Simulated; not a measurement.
# Al3Cu: other elements on the same sites

The structure type of Al3Cu is kept and its elements are changed: Cu → Ba. Wanted are volume, gap and formation energy of each.

Program: an electronic-structure code. Level of theory: DFT r2SCAN, scalar-relativistic, plane waves, PAW. These are calculated values, not measurements.

1 further run of the same task is left out (set aside as unsound or not needed).

## 1. The structure to begin with

It takes space group P4/mmm (No. 123, tetragonal). The conventional cell has a = 2.774 Å, b = 2.774 Å, c = 7.592 Å, α = 90.00°, β = 90.00°, γ = 90.00°. Around Al (site symmetry 4/mmm) lie 12 Al at 2.77 to 2.88 Å. Al (site symmetry 4mm) is surrounded by 4 Cu at 2.59 Å and 8 Al at 2.77 to 2.88 Å. Around Cu (site symmetry 4/mmm) lie 8 Al at 2.59 Å and 4 Cu at 2.77 Å.

As a file:

```cif
data_structure
_symmetry_space_group_name_H-M 'P 1'
_symmetry_Int_Tables_number 1
_cell_length_a 2.7738
_cell_length_b 2.7738
_cell_length_c 7.5919
_cell_angle_alpha 90.000
_cell_angle_beta 90.000
_cell_angle_gamma 90.000
_cell_volume 58.41
loop_
_atom_site_label
_atom_site_type_symbol
_atom_site_fract_x
_atom_site_fract_y
_atom_site_fract_z
_atom_site_occupancy
Al1 Al 0.00000 0.00000 0.50000 1
Al2 Al 0.50000 0.50000 0.22264 1
Al3 Al 0.50000 0.50000 0.77736 1
Cu1 Cu 0.00000 0.00000 0.00000 1
```

It goes back to an entry of the Materials Project, which need not be the stable form.

This cell was relaxed beforehand with the same method: volume 14.60 Å³/atom, gap on the mesh none (metal).

## 2. Cu → Ba: the starting cell

BaAl3 starts from the relaxed positions of Al3Cu, with all lengths scaled by 1.110, a guess from tabulated radii.

## 3. A first look at the start (BaAl3)

input.yaml

```yaml
crystal:
  lattice:
    - [3.0792314235, 0.0, 0.0]
    - [0.0, 3.0792314235, 0.0]
    - [0.0, 0.0, 8.4278840346]
  atoms:
    - { symbol: Al, position: [0.0, 0.0, 0.5] }
    - { symbol: Al, position: [0.5, 0.5, 0.222643001] }
    - { symbol: Al, position: [0.5, 0.5, 0.777356999] }
    - { symbol: Ba, position: [0.0, 0.0, 0.0] }
basis:
  ecutwfc: 500
kpoints:
  mp_grid: { grid: [6, 6, 2] }
hamiltonian:
  xc: r2scan
scf:
  occupations: { method: gaussian, width: 0.1 }
output:
  forces: true
  stress: true
  eigenvalues: true
```

On the command line:

```sh
> dft run input.yaml --threads 1 --pin off --max-ram 2560MiB --backend cpu --events-out ev --progress --plain --runs-dir out
```

The program printed, cut to the lines that bear on the results:

```text
[...]
SCF converged after 9 iterations
Free energy (F): -7581.594139 eV
[...]
E sigma→0 (E₀):  -7581.588254 eV
Entropy (-TS):   -0.011769 eV (-2.942 meV/atom)
Fermi energy:    9.923905 eV
[...]
--- Forces (eV/Å), atoms counted from 1 ---
  atom   1  Al     0.00000000     0.00000000     0.00000000
  atom   2  Al     0.00000000     0.00000000     4.28285979
  atom   3  Al     0.00000000     0.00000000    -4.28285979
  atom   4  Ba     0.00000000     0.00000000     0.00000000
[...]
--- Stress (GPa, compression-positive) ---
       16.262365       0.000000       0.000000
        0.000000      16.262365       0.000000
        0.000000       0.000000      19.113789
  P = ⅓ Tr σ = 17.2128 GPa (172.128 kbar)
--- Band table (eV; the first three rows and the last of 20) ---
  k-point 0: bands = ["-19.4296", "-5.3988", "-1.9893", "-1.9893", "0.4055", "3.5950", "4.8518", "8.7242", "9.4478", "10.8962", "13.6871", "13.6871", "14.4042", "15.4902"]
[...]
```

It took 5.7 s on 1 thread of Oxide Virtual Turin-like (Zen 5), shared host; peak memory 0.55 GiB.

The probe gives pressure 17.2 GPa, largest force 4.28 eV/Å, gap on this mesh none (metal). Stress or forces are large, so a loose relaxation on a coarse mesh comes first.

## 4. Coarse relaxation (BaAl3)

input.yaml, as its differences from that of step 3:

```diff
@@ -13,3 +13,3 @@
 kpoints:
-  mp_grid: { grid: [6, 6, 2] }
+  mp_grid: { grid: [6, 6, 4] }
 hamiltonian:
@@ -22 +22,6 @@
   eigenvalues: true
+relax:
+  adjacent_minimum: "off"
+  f_tol: 0.05
+  max_steps: 60
+  cell: { stress_tol: 0.5 }
```

On the command line:

```sh
> dft run input.yaml --threads 1 --pin off --max-ram 2560MiB --backend cpu --events-out ev --progress --plain --runs-dir out
```

The program printed:

```text
Warning: RAYON_NUM_THREADS=1 ignored (pool sized by the plan → 1); use --threads N
Engine: dft, x86_64-unknown-linux-gnu
Pseudopotentials: kind: paw
Pseudopotential: Al, paw, valence charge 3, recommended cutoff 500 eV (meta_gga), Al.paw
Pseudopotential: Ba, paw, valence charge 10, recommended cutoff 500 eV (meta_gga), Ba.paw
Functional definition: r2SCAN
  parameter k0 = 0.174
  parameter k1 = 0.065
  parameter a1 = 4.9479
  exchange = r2scan_x(k0 = k0, k1 = k1, a1 = a1)
  correlation = r2scan_c
Crystal: 4 atoms, lattice volume = 79.910 Å³
Basis set: ecut = 500 eV, 2031 PW (Γ), exchange–correlation on 96×96×256 points (64 copies of the dense FFT grid, shifted against one another)
Bands: 14, of which v1, the nominal top of the filled ones, is band 10 counted from 1 (9 counted from 0)
Symmetry: 16 space group operations
Space group: P4/mmm (ITA 123), of the structure as read, at distance tolerance 4.3e-5 Å
k-points: 30 of 144
Non-local potential: Al, projectors of the file, l = 0: 2, l = 1: 2, l = 2: 1
Non-local potential: Ba, projectors of the file, l = 0: 3, l = 1: 2, l = 2: 2, l = 3: 2
PAW form: soft (Blöchl's): semilocal exchange-correlation on the pseudo side does not see the compensation charge
PAW frozen core: Al, regenerated for the run's functional (the file was generated under x = pbe(κ = 0.804, μ = 0.2195149727645171), c = pbe(β = 0.06672455060314922))
PAW frozen core: Ba, regenerated for the run's functional (the file was generated under x = pbe(κ = 0.804, μ = 0.2195149727645171), c = pbe(β = 0.06672455060314922))
PAW one-centre angular grid: Al, 302 points (default); XC on 160 Gauss nodes
PAW one-centre angular grid: Ba, 302 points (default); XC on 160 Gauss nodes
Initial density: superposition of atomic densities (neutral atoms: chi_scale 0, normalization atom), corrected by the library's trained network
Initial wavefunctions: pseudopotential atomic-orbital guess
Functional: x = r2scan, c = r2scan; τ floored in thin density (d = 2e-4 eV/Å³)
SCF iter   1: F=—  HF=-7581.502833 eV  |F-HF|=—  |Δ(HF+E_count)|=         —  Δρ=1.17e-2  dr2=6.71e-1  dr2_τ=3.50e-2  ethr=1.77e-3  ⟨swp⟩=7.7  Hψ=3271  notcnv=0
preconditioner: auto → none  [metal: Δε(μ)=0.048 eV  Ē_g=9.434 eV  σ=0.100 eV  W_gap=0.27  n_scr=8 (ndim 8)  ℏωp=17.1 eV  f_vac=0.000  D(μ)=3.32/eV (n_scr^D=26)  sad-step TF]
SCF iter   2: F=—  HF=-7581.552886 eV  |F-HF|=—  |Δ(HF+E_count)|=   5.01e-2  Δρ=7.00e-3  dr2=2.31e-1  dr2_τ=5.99e-4  ethr=1.77e-3  ⟨swp⟩=2.9  Hψ=988  notcnv=0  defer=11
SCF iter   3: F=—  HF=-7581.527007 eV  |F-HF|=—  |Δ(HF+E_count)|=   2.59e-2  Δρ=1.52e-3  dr2=5.70e-3  dr2_τ=5.83e-5  ethr=1.21e-3  ⟨swp⟩=2.6  Hψ=627  notcnv=0  defer=11
SCF iter   4: F=—  HF=-7581.528501 eV  |F-HF|=—  |Δ(HF+E_count)|=   1.49e-3  Δρ=9.82e-4  dr2=7.74e-3  dr2_τ=1.70e-5  ethr=3.00e-5  ⟨swp⟩=2.0  Hψ=718  notcnv=0  defer=10
SCF iter   5: F=—  HF=-7581.527911 eV  |F-HF|=—  |Δ(HF+E_count)|=   5.90e-4  Δρ=5.54e-4  dr2=9.67e-4  dr2_τ=6.51e-6  ethr=3.00e-5  ⟨swp⟩=1.9  Hψ=508  notcnv=0  defer=10
SCF iter   6: F=—  HF=-7581.527957 eV  |F-HF|=—  |Δ(HF+E_count)|=   4.58e-5  Δρ=1.61e-4  dr2=4.53e-5  dr2_τ=9.67e-7  ethr=5.09e-6  ⟨swp⟩=1.9  Hψ=497  notcnv=0  defer=10
SCF iter   7: F=—  HF=-7581.527951 eV  |F-HF|=—  |Δ(HF+E_count)|=   5.83e-6  Δρ=3.19e-5  dr2=1.24e-6  dr2_τ=2.69e-8  ethr=2.38e-7  ⟨swp⟩=2.5  Hψ=658  notcnv=0  defer=10
SCF iter   8: F=-7581.527951 eV  HF=-7581.527951 eV  |F-HF|=1.26e-8  |Δ(HF+E_count)|=   3.41e-7  Δρ=6.34e-6  dr2=3.40e-8  dr2_τ=8.57e-10  ethr=5.26e-10  ⟨swp⟩=6.1  Hψ=2582  notcnv=0
SCF 1 converged in 8 iterations: F = -7581.527951 eV  dr2 = 3.40e-8
relax step   1: F+E_penalty+E_count = -7581.52795114 eV  Δ(F+E_penalty+E_count) = +0.000e0 eV  max|allowed force component| = 4.326e0 eV/Å  Δτ_max = 0.0000 Å  P = +16.945 GPa  Ω = 79.910 Å³  (8 SCF iters, dr2 threshold 1.00e-7 eV, accepted)
Crystal: 4 atoms, lattice volume = 84.727 Å³
Basis set: ecut = 500 eV, 2163 PW (Γ), exchange–correlation on 96×96×256 points (64 copies of the dense FFT grid, shifted against one another)
Initial density: handed on by an earlier stage of this run
Initial wavefunctions: those handed on with the density
SCF iter   1: F=—  HF=-7583.592516 eV  |F-HF|=—  |Δ(HF+E_count)|=         —  Δρ=1.50e-2  dr2=2.22e0  dr2_τ=2.30e-2  ethr=3.10e-3  ⟨swp⟩=6.6  Hψ=2549  notcnv=0
preconditioner: auto → none  [metal: Δε(μ)=0.008 eV  Ē_g=9.235 eV  σ=0.100 eV  W_gap=0.04  n_scr=8 (ndim 8)  ℏωp=16.6 eV  f_vac=0.000  D(μ)=2.80/eV (n_scr^D=18)]
SCF iter   2: F=—  HF=-7585.967134 eV  |F-HF|=—  |Δ(HF+E_count)|=    2.37e0  Δρ=4.33e-2  dr2=2.51e1  dr2_τ=5.65e-2  ethr=3.10e-3  ⟨swp⟩=5.0  Hψ=1250  notcnv=0  defer=12  recentre
SCF iter   3: F=—  HF=-7583.398889 eV  |F-HF|=—  |Δ(HF+E_count)|=    2.57e0  Δρ=5.12e-3  dr2=8.50e-2  dr2_τ=1.89e-4  ethr=3.10e-3  ⟨swp⟩=3.7  Hψ=1040  notcnv=0  defer=3
SCF iter   4: F=—  HF=-7583.395864 eV  |F-HF|=—  |Δ(HF+E_count)|=   3.02e-3  Δρ=2.19e-3  dr2=4.36e-3  dr2_τ=5.70e-5  ethr=4.47e-4  ⟨swp⟩=2.0  Hψ=760  notcnv=0  defer=6
SCF iter   5: F=—  HF=-7583.397212 eV  |F-HF|=—  |Δ(HF+E_count)|=   1.35e-3  Δρ=3.06e-4  dr2=3.47e-4  dr2_τ=1.06e-5  ethr=2.30e-5  ⟨swp⟩=2.5  Hψ=686  notcnv=0  defer=6
SCF iter   6: F=—  HF=-7583.397195 eV  |F-HF|=—  |Δ(HF+E_count)|=   1.69e-5  Δρ=1.52e-4  dr2=2.40e-5  dr2_τ=2.70e-7  ethr=1.83e-6  ⟨swp⟩=1.7  Hψ=473  notcnv=0  defer=6
SCF iter   7: F=—  HF=-7583.397207 eV  |F-HF|=—  |Δ(HF+E_count)|=   1.25e-5  Δρ=3.19e-5  dr2=5.89e-6  dr2_τ=4.37e-8  ethr=1.26e-7  ⟨swp⟩=2.1  Hψ=673  notcnv=0  defer=6
SCF iter   8: F=—  HF=-7583.397207 eV  |F-HF|=—  |Δ(HF+E_count)|=   5.99e-7  Δρ=1.08e-5  dr2=6.40e-7  dr2_τ=2.37e-9  ethr=3.10e-8  ⟨swp⟩=1.7  Hψ=488  notcnv=0  defer=6
SCF iter   9: F=-7583.397206 eV  HF=-7583.397207 eV  |F-HF|=3.36e-8  |Δ(HF+E_count)|=   4.69e-8  Δρ=3.41e-6  dr2=4.41e-8  dr2_τ=2.53e-10  ethr=2.11e-9  ⟨swp⟩=6.8  Hψ=2229  notcnv=0
SCF 2 converged in 9 iterations: F = -7583.397206 eV  dr2 = 4.41e-8
relax step   2: F+E_penalty+E_count = -7583.39720649 eV  Δ(F+E_penalty+E_count) = -1.869e0 eV  max|allowed force component| = 3.110e0 eV/Å  Δτ_max = 0.1962 Å  P = +8.575 GPa  Ω = 84.727 Å³  energy of the carried Pulay correction = -1.533e-4 eV  (9 SCF iters, dr2 threshold 4.00e-7 eV, accepted)
Crystal: 4 atoms, lattice volume = 86.997 Å³
Basis set: ecut = 500 eV, 2195 PW (Γ), exchange–correlation on 96×96×256 points (64 copies of the dense FFT grid, shifted against one another)
SCF iter   1: F=—  HF=-7584.535528 eV  |F-HF|=—  |Δ(HF+E_count)|=         —  Δρ=9.11e-3  dr2=7.11e-1  dr2_τ=8.56e-3  ethr=3.10e-3  ⟨swp⟩=7.1  Hψ=2741  notcnv=0
preconditioner: auto → none  [insulator: Δε(μ)=0.098 eV  Ē_g=9.367 eV  σ=0.100 eV  W_gap=0.50  n_scr=8 (ndim 8)  ℏωp=16.4 eV  f_vac=0.000  D(μ)=2.46/eV (n_scr^D=18)  ε∞_Penn≈4.1]
SCF iter   2: F=—  HF=-7585.231784 eV  |F-HF|=—  |Δ(HF+E_count)|=   6.96e-1  Δρ=2.29e-2  dr2=7.29e0  dr2_τ=1.65e-2  ethr=3.10e-3  ⟨swp⟩=3.3  Hψ=1002  notcnv=0  defer=8  recentre
SCF iter   3: F=—  HF=-7584.484250 eV  |F-HF|=—  |Δ(HF+E_count)|=   7.48e-1  Δρ=3.70e-3  dr2=3.88e-2  dr2_τ=8.71e-5  ethr=3.10e-3  ⟨swp⟩=3.1  Hψ=921  notcnv=0  defer=7
SCF iter   4: F=—  HF=-7584.483548 eV  |F-HF|=—  |Δ(HF+E_count)|=   7.02e-4  Δρ=1.49e-3  dr2=1.95e-3  dr2_τ=1.92e-5  ethr=2.04e-4  ⟨swp⟩=1.3  Hψ=623  notcnv=0  defer=7
SCF iter   5: F=—  HF=-7584.484454 eV  |F-HF|=—  |Δ(HF+E_count)|=   9.06e-4  Δρ=2.69e-4  dr2=1.14e-4  dr2_τ=5.11e-7  ethr=1.03e-5  ⟨swp⟩=2.4  Hψ=695  notcnv=0  defer=7
SCF iter   6: F=—  HF=-7584.484465 eV  |F-HF|=—  |Δ(HF+E_count)|=   1.04e-5  Δρ=1.03e-4  dr2=1.14e-5  dr2_τ=2.73e-7  ethr=5.98e-7  ⟨swp⟩=2.2  Hψ=577  notcnv=0  defer=7
SCF iter   7: F=—  HF=-7584.484472 eV  |F-HF|=—  |Δ(HF+E_count)|=   7.74e-6  Δρ=2.56e-5  dr2=1.37e-6  dr2_τ=3.84e-8  ethr=6.03e-8  ⟨swp⟩=2.1  Hψ=683  notcnv=0  defer=7
SCF iter   8: F=-7584.484473 eV  HF=-7584.484473 eV  |F-HF|=9.24e-9  |Δ(HF+E_count)|=   3.15e-7  Δρ=8.99e-6  dr2=9.96e-8  dr2_τ=8.06e-10  ethr=2.11e-9  ⟨swp⟩=7.0  Hψ=2382  notcnv=0
SCF 3 converged in 8 iterations: F = -7584.484473 eV  dr2 = 9.96e-8
relax step   3: F+E_penalty+E_count = -7584.48447265 eV  Δ(F+E_penalty+E_count) = -1.087e0 eV  max|allowed force component| = 1.668e0 eV/Å  Δτ_max = 0.1982 Å  P = +4.237 GPa  Ω = 86.997 Å³  energy of the carried Pulay correction = -2.225e-4 eV  (8 SCF iters, dr2 threshold 4.00e-7 eV, accepted)
[... 11 lines left out ...]
relax step   4: F+E_penalty+E_count = -7584.96005253 eV  Δ(F+E_penalty+E_count) = -4.756e-1 eV  max|allowed force component| = 2.861e-1 eV/Å  Δτ_max = 0.1960 Å  P = +1.593 GPa  Ω = 88.868 Å³  energy of the carried Pulay correction = -2.782e-4 eV  (7 SCF iters, dr2 threshold 4.00e-7 eV, accepted)
[... 11 lines left out ...]
relax step   5: F+E_penalty+E_count = -7584.99330663 eV  Δ(F+E_penalty+E_count) = -3.325e-2 eV  max|allowed force component| = 1.387e-2 eV/Å  Δτ_max = 0.0415 Å  P = +0.563 GPa  Ω = 90.379 Å³  energy of the carried Pulay correction = -3.222e-4 eV  (6 SCF iters, dr2 threshold 4.00e-7 eV, accepted)
[... 11 lines left out ...]
relax step   6: F+E_penalty+E_count = -7585.00186193 eV  Δ(F+E_penalty+E_count) = -8.555e-3 eV  max|allowed force component| = 7.610e-2 eV/Å  Δτ_max = 0.0014 Å  P = -0.077 GPa  Ω = 91.335 Å³  energy of the carried Pulay correction = -3.497e-4 eV  (6 SCF iters, dr2 threshold 4.00e-7 eV, accepted)
[... 13 lines left out ...]
relax step   7: F+E_penalty+E_count = -7584.96403685 eV  Δ(F+E_penalty+E_count) = +3.783e-2 eV  max|allowed force component| = 1.796e-1 eV/Å  Δτ_max = 0.0133 Å  P = -1.655 GPa  Ω = 93.129 Å³  energy of the carried Pulay correction = -4.004e-4 eV  (8 SCF iters, dr2 threshold 4.00e-7 eV, rejected (line search))
[... 13 lines left out ...]
relax step   8: F+E_penalty+E_count = -7585.00624455 eV  Δ(F+E_penalty+E_count) = -4.383e-3 eV  max|allowed force component| = 2.887e-2 eV/Å  Δτ_max = 0.0030 Å  P = -0.280 GPa  Ω = 91.435 Å³  energy of the carried Pulay correction = -3.525e-4 eV  (9 SCF iters, accepted)
Basis set: ecut = 500 eV, 2327 PW (Γ), exchange–correlation on 96×96×288 points (64 copies of the dense FFT grid, shifted against one another)
Initial wavefunctions: pseudopotential atomic-orbital guess (no wavefunctions were taken with the density)
iter 1 solved again at ethr=1.30e-6 eV; its pass at ethr=3.10e-3 eV (dr2=2.47e-4 eV) is discarded
SCF iter   1: F=—  HF=-7585.006744 eV  |F-HF|=—  |Δ(HF+E_count)|=         —  Δρ=3.61e-5  dr2=1.18e-7  dr2_τ=2.60e-7  ethr=1.30e-6  ⟨swp⟩=2.7  Hψ=4369  notcnv=0
eigensolver tolerance schedule: the retry pair's looser diagonalisation over-reported the residual by 2093.16 of it (diagonalisation noise at 7.26 of the residual, at the tolerance the schedule requests for it); recorded, not acted on — ethr = c·dr2/N_el stays at c = 1.0e-1
preconditioner: auto → Kerker (q_TF=auto, 2.100 Å⁻¹)  [metal: Δε(μ)=0.054 eV  Ē_g=8.370 eV  σ=0.100 eV  W_gap=0.29  n_scr=10 (ndim 8)  ℏωp=15.0 eV  f_vac=0.000  D(μ)=3.35/eV (n_scr^D=26)]
SCF iter   2: F=—  HF=-7585.006748 eV  |F-HF|=—  |Δ(HF+E_count)|=   4.38e-6  Δρ=1.92e-5  dr2=2.53e-8  dr2_τ=4.51e-8  ethr=6.21e-10  ⟨swp⟩=2.5  Hψ=765  notcnv=0
SCF iter   3: F=-7585.006749 eV  HF=-7585.006749 eV  |F-HF|=1.47e-8  |Δ(HF+E_count)|=   1.49e-6  Δρ=2.01e-6  dr2=9.83e-10  dr2_τ=3.20e-10  ethr=2.11e-11  ⟨swp⟩=4.3  Hψ=2379  notcnv=0
SCF 9 converged in 3 iterations: F = -7585.006749 eV  dr2 = 9.83e-10
relax step   9: F+E_penalty+E_count = -7585.00674941 eV  Δ(F+E_penalty+E_count) = -5.049e-4 eV  max|allowed force component| = 2.893e-2 eV/Å  Δτ_max = 0.0000 Å  P = -0.274 GPa  Ω = 91.435 Å³  stress off target by 4.22e-1 GPa  SCF on the basis re-selected at this cell (its energy is not comparable with the rows above)  (3 SCF iters)
basis re-selected at this cell: Δ(F+E_penalty+E_count) = -5.049e-4 eV, ΔP = +0.006 GPa vs the last step (what re-selecting the basis moved, of the pressure what is left beyond the Pulay correction that the steps carried, after the strain that the cell walked since its last selection, with what the two solves' SCF thresholds leave and, on support functions, any second-order correction that the steps lacked; it is no measure of the basis error at this ecutwfc). The dense FFT grid was sized anew with the basis: this SCF ran on 24×24×72 points, the steps before it on 24×24×64, so part of this shift can come from that change (see relax.cell in the input reference). This SCF's stress stands 4.22e-1 GPa from its target on what of the cell is left free (relax.cell.stress_tol is 5.00e-1 GPa) and its largest allowed force component is 2.89e-2 eV/Å (relax.f_tol is 5.00e-2 eV/Å): within both
SCF converged after 3 iterations
Free energy (F): -7585.006749 eV
Harris-Foulkes:  -7585.006749 eV  (|F-HF|=1.47e-8)
Internal energy: -7584.990015 eV  (E = F + TS)
E sigma→0 (E₀):  -7584.998382 eV
Entropy (-TS):   -0.016735 eV (-4.184 meV/atom)
Fermi energy:    8.750117 eV
--- Per-component energies (eV) ---
  E_band       = -22.155177
  E_kinetic    = 236.559337
  E_local      = -436.006797  (includes V_loc(G=0)·N_el)
  E_nonlocal   = 85.997136
  E_hartree    = 182.617553
  E_xc         = -265.832042
  E_vxc        = -238.972178  (∫ρ·V_xc dr)
  E_paw        = -6671.000921  (= ΣΔE_a)
  E_vpaw       = -45.573597  (= ΣTr[D̂ρ^β])
  E_aug_tail   = -0.000003  (compensation charges beyond the density's cutoff)
  E_vtau       = 10.606319  (kinetic-family band-sum trace: ∫τ·v_τ [+ j·A + Jᵃ·Aᵃ] dr)
  E_ewald      = -717.214370
  E_core_change = -0.109908  (= ΣΔE_core)
  E_smearing   = -0.016735  (= −TS)
  E_closure    = -0.000000  (closes the sum)
  Σ components = -7585.006749   (vs F -7585.006749, Δ=0.00e0)
--- Forces (eV/Å), atoms counted from 1 ---
  atom   1  Al    -0.00000000    -0.00000000     0.00000000
  atom   2  Al    -0.00000000     0.00000000    -0.02893284
  atom   3  Al     0.00000000     0.00000000     0.02893284
  atom   4  Ba    -0.00000000    -0.00000000     0.00000000
  max |Σ_I F_I| component: 3.47e-18 eV/Å
--- Stress (GPa, compression-positive) ---
       -0.422435       0.000000       0.000000
        0.000000      -0.422435      -0.000000
        0.000000      -0.000000       0.022457
  P = ⅓ Tr σ = -0.2741 GPa (-2.741 kbar)
--- Band table (eV; the first three rows and the last of 30) ---
  k-point 0: bands = ["-21.3876", "-6.2176", "-4.0535", "-4.0535", "-1.7457", "1.0461", "3.6698", "7.9907", "8.4108", "8.4363", "12.1409", "13.0747", "13.0747", "13.7225"]
  k-point 1: bands = ["-21.3876", "-6.2194", "-4.0535", "-4.0535", "-1.6936", "0.8183", "4.1514", "7.1533", "8.4112", "8.7962", "12.2925", "12.9928", "12.9928", "13.5886"]
  k-point 2: bands = ["-21.3876", "-6.2212", "-4.0535", "-4.0535", "-1.6368", "0.6182", "4.7861", "6.3769", "8.4117", "8.9260", "12.4064", "12.9292", "12.9292", "13.4977"]
  k-point 29: bands = ["-20.0160", "-7.2782", "-7.2782", "-4.7780", "5.3510", "5.6327", "5.6327", "6.4707", "7.0218", "7.9944", "7.9944", "8.8143", "8.8143", "9.3080"]
--- Relaxed structure (8 steps of the walk, 7 accepted, 1 SCFs on fresh bases) ---
  F+E_penalty+E_count = -7585.00674941 eV   max|allowed force component| = 2.893e-2 eV/Å   (the final SCF, on the basis selected at the relaxed cell)
  cell:  # Å, volume = 91.4347 Å³
    - [3.1124074905373513, 6.195755328156278e-34, 0.0]
    - [6.195755328156278e-34, 3.1124074905373513, 0.0]
    - [0.0, 0.0, 9.438833631127197]
  atoms:
    - { symbol: Al, position: [-2.314927578676144e-35, 3.9701924172546e-37, 0.5000000000000001] }
    - { symbol: Al, position: [0.49999999999999994, 0.49999999999999994, 0.29742788628411904] }
    - { symbol: Al, position: [0.49999999999999994, 0.49999999999999994, 0.7025721137158808] }
    - { symbol: Ba, position: [6.089664369235134e-35, -3.878572592241033e-36, 2.1869590108958306e-19] }
```

Wall time 37 s (1 thread of Oxide Virtual Turin-like (Zen 5), shared host); peak memory 0.6 GiB.

Step by step:

```
step  energy from step 1 (eV/cell)  largest force component (eV/Å)  pressure (GPa)  volume (Å³)
   1                        0.0000                          4.3258           16.95        79.91
   2                       -1.8693                          3.1102            8.58        84.73
   3                       -2.9565                          1.6676            4.24        87.00
   4                       -3.4321                          0.2861            1.59        88.87
   5                       -3.4654                          0.0139            0.56        90.38
   6                       -3.4739                          0.0761           -0.08        91.34
   7                       -3.4361                          0.1796           -1.66        93.13
   8                       -3.4783                          0.0289           -0.28        91.43
   9                       -3.4788                          0.0289           -0.27        91.43
```

Step 1 is the start. Step 9 repeats the geometry before it on a plane-wave basis chosen anew for that cell, so its energy need not be comparable with the rows above. Step 7 was tried and not accepted.

|  | before | after | change |
| --- | --- | --- | --- |
| a (Å) | 3.079 | 3.112 | +1.1 % |
| b (Å) | 3.079 | 3.112 | +1.1 % |
| c (Å) | 8.428 | 9.439 | +12.0 % |
| volume (Å³/atom) | 19.98 | 22.86 | +14.4 % |
| shortest distance (Å) | 2.874 | 2.915 | +1.4 % |
| space group (0.01 Å) | P4/mmm | P4/mmm | same |

The run keeps the 16 symmetry operations of the start, so it could not have lowered the symmetry.

[end of part 1 of 2]
